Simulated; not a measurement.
**Molecular dynamics of Li7B8C8, charge -1**

The input (input.yaml):

```yaml
accuracy: low
crystal:
  lattice:
    - [-2.792585, -4.836899, 0.0]
    - [4.188877, -2.418449, 0.0]
    - [0.0, 0.0, 7.113477]
  atoms:
    - { symbol: Li, position: [0.75, 0.5, 0.0] }
    - { symbol: Li, position: [0.75, 0.5, 0.5] }
    - { symbol: B, position: [0.5, 0.3333333, 0.25] }
    - { symbol: B, position: [0.5, 0.6666667, 0.75] }
    - { symbol: C, position: [0.5, 0.3333333, 0.75] }
    - { symbol: C, position: [0.5, 0.6666667, 0.25] }
    - { symbol: Li, position: [0.5, 0.0, 0.5] }
    - { symbol: B, position: [0.25, 0.8333333, 0.25] }
    - { symbol: B, position: [0.25, 0.1666667, 0.75] }
    - { symbol: C, position: [0.25, 0.8333333, 0.75] }
    - { symbol: C, position: [0.25, 0.1666667, 0.25] }
    - { symbol: Li, position: [0.25, 0.5, 0.0] }
    - { symbol: Li, position: [0.25, 0.5, 0.5] }
    - { symbol: B, position: [0.0, 0.3333333, 0.25] }
    - { symbol: B, position: [0.0, 0.6666667, 0.75] }
    - { symbol: C, position: [0.0, 0.3333333, 0.75] }
    - { symbol: C, position: [0.0, 0.6666667, 0.25] }
    - { symbol: Li, position: [0.0, 0.0, 0.0] }
    - { symbol: Li, position: [0.0, 0.0, 0.5] }
    - { symbol: B, position: [0.75, 0.8333333, 0.25] }
    - { symbol: B, position: [0.75, 0.1666667, 0.75] }
    - { symbol: C, position: [0.75, 0.8333333, 0.75] }
    - { symbol: C, position: [0.75, 0.1666667, 0.25] }
total_charge: -1
basis:
  ecutwfc: 420.0
kpoints:
  mp_grid: { grid: [2, 2, 2] }
hamiltonian:
  xc: pbe
  dispersion: d3bj
scf:
  occupations: { method: fermi_dirac, width: 0.05 }
  lower_state_search: "off"
md:
  timestep: 1.5
  n_steps: 230
  ensemble: nvt_nose_hoover
  temperature: 700.0
  initial_velocities: maxwell_boltzmann
  seed: 811959
  nose_hoover: { tau: 50.0, chain_length: 5 }
```

Run as:

```bash
$ dft run input.yaml --threads 1 --pin off --max-ram 3072MiB --backend cpu --events-out ev --progress --plain --runs-dir out
```

It starts from an unrelaxed structure (largest force component 0.38 eV/Å).

Output, in part (step lines):

```
md step     0: t =     0.00 fs  T =   700.0 K  F+E_penalty+E_count = -4692.74469831 eV  E_kin = 1.990604 eV  conserved = -4690.75409433 eV  (8 SCF iters)
[... lines left out ...]
```

The steps, from the saved trajectory:

| time (fs) | T (K) | potential energy less start (eV) | conserved less start (meV/atom) |
| --- | --- | --- | --- |
| 0.0 | 700 | 0.000 | 0.00 |
| 10.5 | 276 | 1.228 | 0.59 |
| 21.0 | 274 | 1.277 | 0.40 |
| 31.5 | 326 | 1.205 | 0.38 |
| 42.0 | 487 | 0.916 | 0.53 |
| 52.5 | 598 | 0.776 | 0.45 |
| 63.0 | 333 | 1.641 | 0.73 |
| 73.5 | 474 | 1.324 | 0.48 |
| 84.0 | 423 | 1.577 | 0.66 |
| 94.5 | 529 | 1.409 | 0.53 |
| 105.0 | 681 | 1.118 | 0.39 |
| 115.5 | 481 | 1.837 | 0.79 |
| 126.0 | 712 | 1.297 | 0.45 |
| 136.5 | 360 | 2.418 | 0.98 |
| 147.0 | 732 | 1.461 | 0.58 |
| 157.5 | 719 | 1.633 | 0.79 |
| 168.0 | 712 | 1.739 | 0.70 |
| 178.5 | 697 | 1.856 | 0.72 |
| 189.0 | 569 | 2.288 | 0.95 |
| 199.5 | 866 | 1.512 | 0.62 |
| 210.0 | 666 | 2.146 | 0.91 |
| 220.5 | 779 | 1.866 | 0.67 |
| 231.0 | 717 | 2.084 | 0.79 |
| 241.5 | 702 | 2.161 | 0.75 |
| 252.0 | 812 | 1.881 | 0.64 |
| 262.5 | 687 | 2.272 | 0.90 |
| 273.0 | 874 | 1.758 | 0.73 |
| 283.5 | 607 | 2.521 | 1.03 |
| 294.0 | 778 | 2.024 | 0.80 |
| 304.5 | 831 | 1.849 | 0.88 |
| 315.0 | 665 | 2.235 | 0.84 |
| 325.5 | 812 | 1.701 | 0.64 |
| 336.0 | 584 | 2.183 | 0.96 |

All steps were run. The conserved energy stayed within 1.1 meV per atom of its start (net change 0.37 meV per atom), so the integration is sound. A run of 0.34 ps of so small a system gives no equilibrium averages. Limits of this set-up: coarse k mesh, low accuracy level, charged cell in a uniform background, uncorrected.

Mean squared displacements from the first frame to the last, about the centre of mass: Li 0.06 Å², B 0.01 Å², C 0.02 Å².

Last frame:

```xyz
23
Lattice="-2.7926 -4.8369 0.0000 4.1889 -2.4184 0.0000 0.0000 0.0000 7.1135" Properties=species:S:1:pos:R:3
Li -0.217 -4.791 -0.092
Li 0.313 -4.966 3.657
B -0.003 -3.168 1.818
B 1.408 -4.029 5.330
C 0.015 -3.300 5.379
C 1.370 -3.912 1.784
Li -1.358 -2.652 3.629
B 2.775 -3.160 1.716
B 0.050 -1.690 5.326
C 2.898 -3.252 5.383
C -0.036 -1.571 1.815
Li 1.245 -2.531 -0.049
Li 1.425 -2.526 3.390
B 1.331 -0.677 1.774
B 2.864 -1.607 5.314
C 1.483 -0.862 5.402
C 2.791 -1.500 1.799
Li -0.088 0.091 0.072
Li 0.118 -0.218 3.548
B 1.319 -5.549 1.801
B -1.383 -4.095 5.360
C 1.411 -5.629 5.194
C -1.564 -3.965 1.754
```

Run time: 11 min on 1 thread of Arm Neoverse V2 (shared host), peak memory 0.49 GiB.
